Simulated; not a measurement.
# WC (Qusongite) (001): surface energy and levels

This session takes WC (Qusongite) and sets out to cut the (001) surface, relax it and get its surface energy and levels.

Method: DFT PBEsol, scalar-relativistic, plane waves, PAW.

3 further runs of the same task are left out: 3 set aside as unsound or not needed.

### Step 1. The starting structure

Symmetry: P-6m2, No. 187, hexagonal system. Conventional cell: a = 2.898 Å, b = 2.898 Å, c = 2.828 Å, α = 90.00°, β = 90.00°, γ = 120.00°. Around W (site symmetry -6m2) lie 6 C at 2.19 Å. C (site symmetry -6m2) is surrounded by 6 W at 2.19 Å.

Structure file:

```xyz
2
Lattice="2.8984 0.0000 0.0000 -1.4492 2.5101 0.0000 0.0000 0.0000 2.8278" Properties=species:S:1:pos:R:3 pbc="T T T"
W     0.0000    0.0000    0.0000
C     1.4492    0.8367    1.4139
```

This cell was relaxed beforehand with the same method: volume 10.29 Å³/atom, gap on the mesh none (metal).

### Step 2. The bulk in the cell of the plane

Contents of input.yaml:

```yaml
crystal:
  lattice:
    - [2.8984102022, 0.0, 0.0]
    - [-1.4492051011, 2.5100968657, 0.0]
    - [0.0, 0.0, 2.8277797164]
  atoms:
    - { symbol: W, position: [0.0, 0.0, 0.0] }
    - { symbol: C, position: [0.6666666667, 0.3333333333, 0.5] }
basis:
  ecutwfc: 420
kpoints:
  mp_grid: { grid: [12, 12, 12] }
hamiltonian:
  xc: pbesol
scf:
  occupations: { method: gaussian, width: 0.1 }
output:
  forces: true
  stress: true
  eigenvalues: true
```

On the command line:

```sh
$ dft run input.yaml --threads 1 --pin off --max-ram 2560MiB --backend cpu --events-out ev --progress --plain --runs-dir out
```

Log (excerpt; [...] marks lines left out):

```text
Warning: RAYON_NUM_THREADS=1 ignored (pool sized by the plan → 1); use --threads N
[...]
Pseudopotentials: kind: paw
Pseudopotential: W, paw, valence charge 14, recommended cutoff 420 eV (normal), W.paw
Pseudopotential: C, paw, valence charge 4, recommended cutoff 420 eV (normal), C.paw
Functional definition: PBEsol
[...]
Crystal: 2 atoms, lattice volume = 20.573 Å³
Basis set: ecut = 420 eV, 405 PW (Γ), exchange–correlation on 40×40×40 points (8 copies of the dense FFT grid, shifted against one another)
Bands: 13, of which v1, the nominal top of the filled ones, is band 9 counted from 1 (8 counted from 0)
Symmetry: 12 space group operations
Space group: P-6m2 (ITA 187), of the structure as read, at distance tolerance 2.7e-5 Å
k-points: 133 of 1728 (time reversal used)
[...]
SCF iter   1: F=—  HF=-10503.735876 eV  |F-HF|=—  |Δ(HF+E_count)|=         —  Δρ=1.22e-2  dr2=2.55e-2  ethr=1.77e-3  ⟨swp⟩=5.2  Hψ=8451  notcnv=0
[...]
SCF iter   6: F=-10503.732101 eV  HF=-10503.732101 eV  |F-HF|=3.64e-12  |Δ(HF+E_count)|=  2.91e-11  Δρ=1.03e-6  dr2=6.24e-11  ethr=4.18e-11  ⟨swp⟩=2.3  Hψ=5821  notcnv=0
[...]
SCF converged after 6 iterations
Free energy (F): -10503.732101 eV
[...]
E sigma→0 (E₀):  -10503.731650 eV
Entropy (-TS):   -0.000901 eV (-0.450 meV/atom)
Fermi energy:    20.620164 eV
[...]
--- Forces (eV/Å), atoms counted from 1 ---
  atom   1  W      0.00000000     0.00000000     0.00000000
  atom   2  C     -0.00000000     0.00000000     0.00000000
[...]
--- Stress (GPa, compression-positive) ---
        0.136861      -0.000000       0.000000
        0.000000       0.136861       0.000000
        0.000000       0.000000      -0.020502
  P = ⅓ Tr σ = 0.0844 GPa (0.844 kbar)
--- Band table (eV; the first three rows and the last of 133) ---
  k-point 0: bands = ["-53.2236", "-17.2391", "-17.1328", "-17.1328", "6.1530", "16.2608", "17.2646", "17.2646", "20.7587", "23.9019", "23.9019", "26.3301", "26.3301"]
[...]
```

It took 3.5 s on 1 thread of Intel Xeon at 2.70GHz, shared host; peak memory 0.35 GiB.

The bulk reference has the slab's in-plane cell, mesh and smearing. Its energy with the smearing taken to zero: -5251.8658 eV/atom.

### Step 3. Cutting the (001) slab

Miller indices refer to the conventional cell of the relaxed bulk, P-6m2 (No. 187): a = 2.898 Å, b = 2.898 Å, c = 2.828 Å, α = 90.00°, β = 90.00°, γ = 120.00°.

The slab is a (001) slab, 12.7 Å thick as cut, with 15 Å of vacuum; its outer planes are W (top) and C (bottom).

The slab as cut. Its planes from the bottom up:

```csv
plane,atoms per cell,height over the lowest (Å)
1,C,0.00
2,W,1.41
3,C,2.83
4,W,4.24
5,C,5.66
6,W,7.07
7,C,8.48
8,W,9.90
9,C,11.31
10,W,12.73
```

### Step 4. The slab as cut, atoms at the bulk's places

The cell repeats along c, and a dipole correction in the vacuum removes the field between the copies.

Contents of input.yaml:

```yaml
crystal:
  lattice:
    - [2.8984102022, 0.0, 0.0]
    - [-1.4492051011, 2.5100968657, 0.0]
    - [0.0, 0.0, 27.7250087238]
  atoms:
    - { symbol: C, position: [0.6666666667, 0.3333333333, 0.2705138914] }
    - { symbol: W, position: [0.0, 0.0, 0.3215108045] }
    - { symbol: C, position: [0.6666666667, 0.3333333333, 0.3725077175] }
    - { symbol: W, position: [0.0, 0.0, 0.4235046305] }
    - { symbol: C, position: [0.6666666667, 0.3333333333, 0.4745015435] }
    - { symbol: W, position: [0.0, 0.0, 0.5254984565] }
    - { symbol: C, position: [0.6666666667, 0.3333333333, 0.5764953695] }
    - { symbol: W, position: [0.0, 0.0, 0.6274922825] }
    - { symbol: C, position: [0.6666666667, 0.3333333333, 0.6784891955] }
    - { symbol: W, position: [0.0, 0.0, 0.7294861086] }
basis:
  ecutwfc: 420
kpoints:
  mp_grid: { grid: [12, 12, 1] }
hamiltonian:
  xc: pbesol
scf:
  occupations: { method: gaussian, width: 0.1 }
output:
  forces: true
  stress: true
  eigenvalues: true
  write_density: true
  write_potential: true
  elf: true
  volumetric_format: npy
efield:
  axis: 3
  dipole_correction: true
```

On the command line:

```sh
$ dft run input.yaml --threads 1 --pin off --max-ram 2560MiB --backend cpu --events-out ev --progress --plain --runs-dir out
```

Log:

```text
Warning: RAYON_NUM_THREADS=1 ignored (pool sized by the plan → 1); use --threads N
Engine: dft, x86_64-unknown-linux-gnu
[... 4 set-up lines as earlier in the session ...]
  exchange = pbesol_x
  correlation = pbesol_c
Crystal: 10 atoms, lattice volume = 201.707 Å³
Basis set: ecut = 420 eV, 3909 PW (Γ), exchange–correlation on 40×40×384 points (8 copies of the dense FFT grid, shifted against one another)
Bands: 55, of which v1, the nominal top of the filled ones, is band 45 counted from 1 (44 counted from 0)
Symmetry: 6 space group operations
Space group: P3m1 (ITA 156), of the structure as read, at distance tolerance 5.9e-5 Å
k-points: 19 of 144 (time reversal used)
Non-local potential: C, projectors of the file, l = 0: 2, l = 1: 2, l = 2: 1
Non-local potential: W, projectors of the file, l = 0: 3, l = 1: 2, l = 2: 2, l = 3: 1
PAW form: soft (Blöchl's): semilocal exchange-correlation on the pseudo side does not see the compensation charge
PAW frozen core: C, regenerated for the run's functional, and the local potential with it (the file was generated under x = pbe(κ = 0.804, μ = 0.2195149727645171), c = pbe(β = 0.06672455060314922))
PAW frozen core: W, regenerated for the run's functional, and the local potential with it (the file was generated under x = pbe(κ = 0.804, μ = 0.2195149727645171), c = pbe(β = 0.06672455060314922))
PAW one-centre angular grid: C, 110 points (default); XC on 64 Gauss nodes
PAW one-centre angular grid: W, 590 points (default); XC on 64 Gauss nodes
Initial density: superposition of atomic densities (neutral atoms: chi_scale 0, normalization atom), corrected by the library's trained network
Initial wavefunctions: pseudopotential atomic-orbital guess
Functional: x = pbesol(κ = 0.804, μ = 0.12345679012345678), c = pbesol(β = 0.046)
SCF iter   1: F=—  HF=-52513.079846 eV  |F-HF|=—  |Δ(HF+E_count)|=         —  Δρ=1.61e-2  dr2=2.71e0  ethr=1.77e-3  p=0.070 e·Å  D=6.26e-2 V/Å  ΔV_dip=-1.74 eV  dr2_dipole=1.98e-1  V_vac-E_F(+/−)=5.21/6.96 eV  ⟨swp⟩=8.1  Hψ=4994  notcnv=0  defer=4
efield: sawtooth ramp at fractional position 0.9500 (placed from the atoms, in the widest stretch of the axis that holds none; the zero of the levels goes with the place), width 0.1000; the density the first Hamiltonian is built on has a dipole p = 0.070 e·Å; the dipole correction subtracts the counter field D = 6.26e-2 V/Å, which shifts the + side's vacuum level by -1.74 eV against the − side's; the planar-averaged density in the ramp window peaks in size at 1.9e-4 e/Å³
preconditioner: auto → LDOS  [metal: Δε(μ)=0.064 eV  Ē_g=7.635 eV  σ=0.100 eV  W_gap=0.32  n_scr=20 (ndim 8)  ℏωp=18.5 eV  f_vac=0.426  D(μ)=3.81/eV (n_scr^D=16)  β→1.0]
SCF iter   2: F=—  HF=-52513.004464 eV  |F-HF|=—  |Δ(HF+E_count)|=   7.54e-2  Δρ=1.11e-2  dr2=5.57e-1  ethr=1.77e-3  p=0.051 e·Å  D=4.58e-2 V/Å  ΔV_dip=-1.27 eV  dr2_dipole=2.05e-1  V_vac-E_F(+/−)=4.82/6.09 eV  ⟨swp⟩=2.8  Hψ=1670  notcnv=0  defer=74
SCF iter   3: F=—  HF=-52512.944540 eV  |F-HF|=—  |Δ(HF+E_count)|=   5.99e-2  Δρ=3.23e-3  dr2=5.79e-2  ethr=6.19e-4  p=0.054 e·Å  D=4.87e-2 V/Å  ΔV_dip=-1.35 eV  dr2_dipole=1.42e-2  V_vac-E_F(+/−)=4.99/6.34 eV  ⟨swp⟩=2.0  Hψ=1543  notcnv=0  defer=78
SCF iter   4: F=—  HF=-52512.939305 eV  |F-HF|=—  |Δ(HF+E_count)|=   5.23e-3  Δρ=1.52e-3  dr2=1.71e-2  ethr=6.44e-5  p=0.054 e·Å  D=4.81e-2 V/Å  ΔV_dip=-1.33 eV  dr2_dipole=3.36e-3  V_vac-E_F(+/−)=4.98/6.32 eV  ⟨swp⟩=2.9  Hψ=1783  notcnv=0  defer=78
SCF iter   5: F=—  HF=-52512.937728 eV  |F-HF|=—  |Δ(HF+E_count)|=   1.58e-3  Δρ=3.78e-4  dr2=1.21e-3  ethr=1.90e-5  p=0.053 e·Å  D=4.73e-2 V/Å  ΔV_dip=-1.31 eV  dr2_dipole=6.49e-4  V_vac-E_F(+/−)=4.97/6.29 eV  ⟨swp⟩=1.9  Hψ=1280  notcnv=0  defer=78
SCF iter   6: F=—  HF=-52512.937763 eV  |F-HF|=—  |Δ(HF+E_count)|=   3.52e-5  Δρ=1.44e-4  dr2=7.38e-5  ethr=1.34e-6  p=0.053 e·Å  D=4.71e-2 V/Å  ΔV_dip=-1.31 eV  dr2_dipole=7.18e-6  V_vac-E_F(+/−)=4.98/6.28 eV  ⟨swp⟩=2.1  Hψ=1391  notcnv=0  defer=77
SCF iter   7: F=—  HF=-52512.938031 eV  |F-HF|=—  |Δ(HF+E_count)|=   2.67e-4  Δρ=3.86e-5  dr2=3.52e-6  ethr=8.20e-8  p=0.053 e·Å  D=4.72e-2 V/Å  ΔV_dip=-1.31 eV  dr2_dipole=2.70e-7  V_vac-E_F(+/−)=4.98/6.29 eV  ⟨swp⟩=2.6  Hψ=1650  notcnv=0  defer=70
SCF iter   8: F=—  HF=-52512.938032 eV  |F-HF|=—  |Δ(HF+E_count)|=   1.36e-6  Δρ=1.31e-5  dr2=6.70e-7  ethr=3.91e-9  p=0.053 e·Å  D=4.72e-2 V/Å  ΔV_dip=-1.31 eV  dr2_dipole=1.00e-9  V_vac-E_F(+/−)=4.98/6.29 eV  ⟨swp⟩=2.8  Hψ=1786  notcnv=0  defer=70
SCF iter   9: F=-52512.938032 eV  HF=-52512.938032 eV  |F-HF|=3.08e-8  |Δ(HF+E_count)|=   2.60e-7  Δρ=4.61e-6  dr2=9.69e-8  ethr=1.11e-10  p=0.053 e·Å  D=4.72e-2 V/Å  ΔV_dip=-1.31 eV  dr2_dipole=6.47e-10  V_vac-E_F(+/−)=4.98/6.29 eV  ⟨swp⟩=21.8  Hψ=11064  notcnv=0
SCF 1 converged in 9 iterations: F = -52512.938032 eV  dr2 = 9.69e-8
WARN: The output density's exchange-correlation potential varies sharply where the density is thin. Do not read a vacuum level from v_tot or v_xc, or from such a field of the output density. On a cell that repeats whose density bears no net charge and no dipole along the vacuum's axis use v_es (v_loc + v_h of the components); under efield.dipole_correction with no amplitude use v_es + v_field, which holds any external_charges[].barrier, or the levels of the report's work_function block, which leave it out; under a non-zero efield.amplitude the vacuum is tilted and has no level; on a cell that repeats and bears such a dipole with no correction it is tilted too, and efield.dipole_correction with no amplitude gives each side of its ramp a level where efield: is served; in a cell that repeats whose density bears a net charge (total_charge, or a fill off its count) it is curved and has none; of a slab under crystal.periodic whose density bears no net charge use v_es, which has a level on each side, short of where the two are joined; of another it falls or rises all the way out and has none; of a slab beside external_charges read slab_vacuum_level instead, which it has where they leave it neutral. The grid or the basis barely resolves most such structure, and the values can differ between equally converged runs; as a rule a tighter scf.convergence.dr2_threshold does not remove it. Where the density itself ripples (under the LDA too) a higher basis.ecutwfc lessens it. The files hold the spikes' plane waves up to the density's cutoff. Files: v_tot_of_output_density and the like, and their columns of v_z.tsv (output.write_potential); v_xc_of_output_density and the like, and their columns of v_comp_z.tsv (output.write_potential_components). Measured: with its Gaussian average of σ = 0.25 Å subtracted twice, the exchange-correlation potential is over 0.1 eV at 3 of the grid points where the equally averaged density (valence and model cores) is under 1e-3 e/Å³, and 0.103 eV at the most among them, at an averaged density of 2.8e-8 e/Å³. The input density's (outcome.potential() and, of a run that writes arrays, v_tot and v_xc) is over 0.1 eV, so measured, at 609 points of its own thin density, 0.175 eV at the most. See output.write_potential in the manual, Limitations
SCF converged after 9 iterations
Free energy (F): -52512.938032 eV
Harris-Foulkes:  -52512.938032 eV  (|F-HF|=3.08e-8)
Internal energy: -52512.918001 eV  (E = F + TS)
E sigma→0 (E₀):  -52512.928017 eV
Entropy (-TS):   -0.020031 eV (-2.003 meV/atom)
Fermi energy:    7.859393 eV
Dipole field:    D = 0.047278 V/Å  (p = 0.052701 e·Å, saw-weighted, corrected)
Work function:   Φ+ = 4.9773 eV   Φ− = 6.2881 eV
Levels:          The Fermi level and band energies are counted from a zero that moves with the ramp; work functions are not
--- Per-component energies (eV) ---
  E_band       = -1428.243065
  E_kinetic    = 2693.292545
  E_local      = -116189.700969  (includes V_loc(G=0)·N_el)
  E_nonlocal   = 143.879195
  E_hartree    = 57041.098584
  E_xc         = -1565.398943
  E_vxc        = -1490.692958  (∫ρ·V_xc dr)
  E_paw        = -42653.439668  (= ΣΔE_a)
  E_vpaw       = -665.513135  (= ΣTr[D̂ρ^β])
  E_aug_tail   = -0.000298  (compensation charges beyond the density's cutoff)
  E_efield     = 0.001246  (sawtooth field / dipole correction)
  E_vefield    = -1.668642  (∫n·V_field dr)
  E_ewald      = 48016.135843
  E_core_change = 1.214463  (= ΣΔE_core)
  E_smearing   = -0.020031  (= −TS)
  E_closure    = 0.000000  (closes the sum)
  Σ components = -52512.938032   (vs F -52512.938032, Δ=0.00e0)
--- Forces (eV/Å), atoms counted from 1 ---
  atom   1  C      0.00000000     0.00000000     4.75030487
  atom   2  W     -0.00000000     0.00000000    -5.57451571
  atom   3  C      0.00000000     0.00000000     0.85222304
  atom   4  W      0.00000000     0.00000000    -0.15706822
  atom   5  C      0.00000000     0.00000000     0.15324470
  atom   6  W      0.00000000     0.00000000    -0.18569924
  atom   7  C     -0.00000000     0.00000000     0.17358822
  atom   8  W      0.00000000     0.00000000     0.22761856
  atom   9  C     -0.00000000     0.00000000     0.82889393
  atom  10  W     -0.00000000     0.00000000    -1.06859342
  max |Σ_I F_I| component: 3.26e-6 eV/Å
--- Stress (GPa, compression-positive) ---
       -2.717435       0.000000       0.000000
       -0.000000      -2.717435      -0.000000
        0.000000      -0.000000      -5.624499
  P = ⅓ Tr σ = -3.6865 GPa (-36.865 kbar)
--- Band table (eV; the first three rows and the last of 19) ---
  k-point 0: bands = ["-66.2780", "-66.2115", "-66.0728", "-65.9388", "-65.7879", "-30.9545", "-30.6791", "-30.4983", "-30.2925", "-30.1723", "-30.1723", "-30.0100", "-29.9656", "-29.9656", "-29.9574", "-29.9574", "-29.8394", "-29.8394", "-29.7023", "-29.7023", "-6.5505", "-5.9171", "-4.9470", "-3.7614", "-2.4094", "-0.3992", "0.9537", "2.2565", "3.1655", "3.4134", "4.4320", "4.4320", "4.7751", "4.7751", "5.1850", "5.1850", "5.5629", "5.5629", "6.6457", "6.6457", "6.8237", "7.2903", "7.2903", "7.7781", "7.7781", "7.9423", "8.0915", "8.6515", "8.6515", "8.8148", "9.7814", "9.7814", "9.9420", "10.7053", "10.7053"]
  k-point 1: bands = ["-66.2739", "-66.2077", "-66.0687", "-65.9347", "-65.7839", "-30.9437", "-30.6692", "-30.4894", "-30.2837", "-30.2306", "-30.1855", "-30.0239", "-30.0112", "-30.0011", "-29.9787", "-29.9698", "-29.8974", "-29.8525", "-29.7605", "-29.7154", "-6.3719", "-5.7540", "-4.8168", "-3.6869", "-2.3777", "-0.2157", "1.0720", "2.3640", "3.2976", "3.4985", "4.1485", "4.4462", "4.5859", "4.8631", "4.8943", "5.1939", "5.3237", "5.4364", "6.3528", "6.6774", "6.6902", "7.0602", "7.2807", "7.3961", "7.4430", "7.4764", "7.8482", "8.6031", "8.6945", "9.0059", "9.6937", "10.3467", "10.4453", "10.6300", "11.2836"]
  k-point 2: bands = ["-66.2628", "-66.1972", "-66.0576", "-65.9236", "-65.7727", "-30.9141", "-30.6422", "-30.4650", "-30.3875", "-30.2591", "-30.2213", "-30.1800", "-30.1557", "-30.0535", "-30.0143", "-30.0033", "-29.9779", "-29.9169", "-29.8881", "-29.7511", "-5.8698", "-5.3025", "-4.4743", "-3.5288", "-2.2947", "0.2964", "1.3762", "2.5595", "3.1282", "3.3523", "3.9031", "4.1566", "4.2607", "4.7736", "4.9072", "4.9884", "5.1711", "5.2505", "5.7596", "6.1090", "6.3218", "6.5021", "6.6337", "6.8507", "6.9698", "8.0690", "8.2751", "8.6739", "8.7158", "9.0616", "9.5426", "10.4441", "11.0758", "11.2288", "11.8589"]
  k-point 18: bands = ["-66.2095", "-66.1467", "-66.0044", "-65.8703", "-65.7191", "-30.7809", "-30.7696", "-30.7246", "-30.5712", "-30.5151", "-30.5095", "-30.5088", "-30.4807", "-30.4442", "-30.3883", "-30.3430", "-30.3077", "-30.2521", "-30.1382", "-29.8636", "-3.2338", "-2.9894", "-2.8004", "-2.5722", "-1.0277", "0.5880", "1.1483", "1.4208", "1.9378", "2.3635", "2.3986", "2.7559", "2.7801", "3.3207", "3.7402", "3.9539", "4.3818", "5.2338", "6.6487", "6.7278", "6.8450", "6.9604", "7.1004", "7.1068", "7.2417", "7.8372", "9.2893", "9.8002", "10.1992", "10.6807", "10.9552", "11.3367", "11.4684", "12.0233", "12.5014"]
```

Run time: 34 s. Hardware: 1 thread of Intel Xeon at 2.70GHz, shared host; peak memory 0.49 GiB.

This gives work function 4.98 eV (top face), 6.29 eV (bottom face); dipole along +c 0.053 e·Å per cell.

Density in a lattice plane of the grid's cell (edges 2.90 and 27.73 Å, at 0.000 of the third edge), which holds W.

Ten even steps from '0' (0.00 e/Å³) to '9' (4.15 e/Å³):
```
000000
000000
000000
000000
950005
321112
841014
521012
731013
631013
531013
741014
421112
951015
000000
000000
000000
000000
000000
000000
```
Columns run along the first of these edges and rows up along the second, over one cell in 6 and 20 even steps from the bottom left corner. Atoms in the plane (fractional): W at (1.00, 0.32), W at (1.00, 0.42), W at (1.00, 0.53), W at (1.00, 0.63), W at (1.00, 0.73).

ELF in the same plane.

Values, 12 rows by 6 columns:
```
0.00 0.00 0.00 0.00 0.00 0.00
0.01 0.02 0.04 0.06 0.04 0.02
0.74 0.61 0.24 0.48 0.24 0.61
0.25 0.26 0.51 0.61 0.51 0.26
0.26 0.34 0.59 0.64 0.59 0.34
0.63 0.40 0.27 0.49 0.27 0.40
0.12 0.67 0.26 0.32 0.26 0.67
0.38 0.68 0.23 0.32 0.23 0.68
0.14 0.27 0.60 0.70 0.60 0.27
0.00 0.00 0.00 0.00 0.00 0.00
0.00 0.00 0.00 0.00 0.00 0.00
0.00 0.00 0.00 0.00 0.00 0.00
```
Columns run along the first of these edges and rows up along the second, over one cell in 6 and 12 even steps from the bottom left corner. Atoms in the plane (fractional): W at (1.00, 0.32), W at (1.00, 0.42), W at (1.00, 0.53), W at (1.00, 0.63), W at (1.00, 0.73).

Both are smooth fields of the valence electrons: close to the nuclei they are not physical.

Outside the cores ELF peaks at 0.86 beside C, off the lines to its neighbours, 0.7 Å from C; 0.81 in the shell around C, 0.7 Å from C; 0.80 on the C–W line, 0.7 Å from C.

(Part 1 of 2 ends here.)
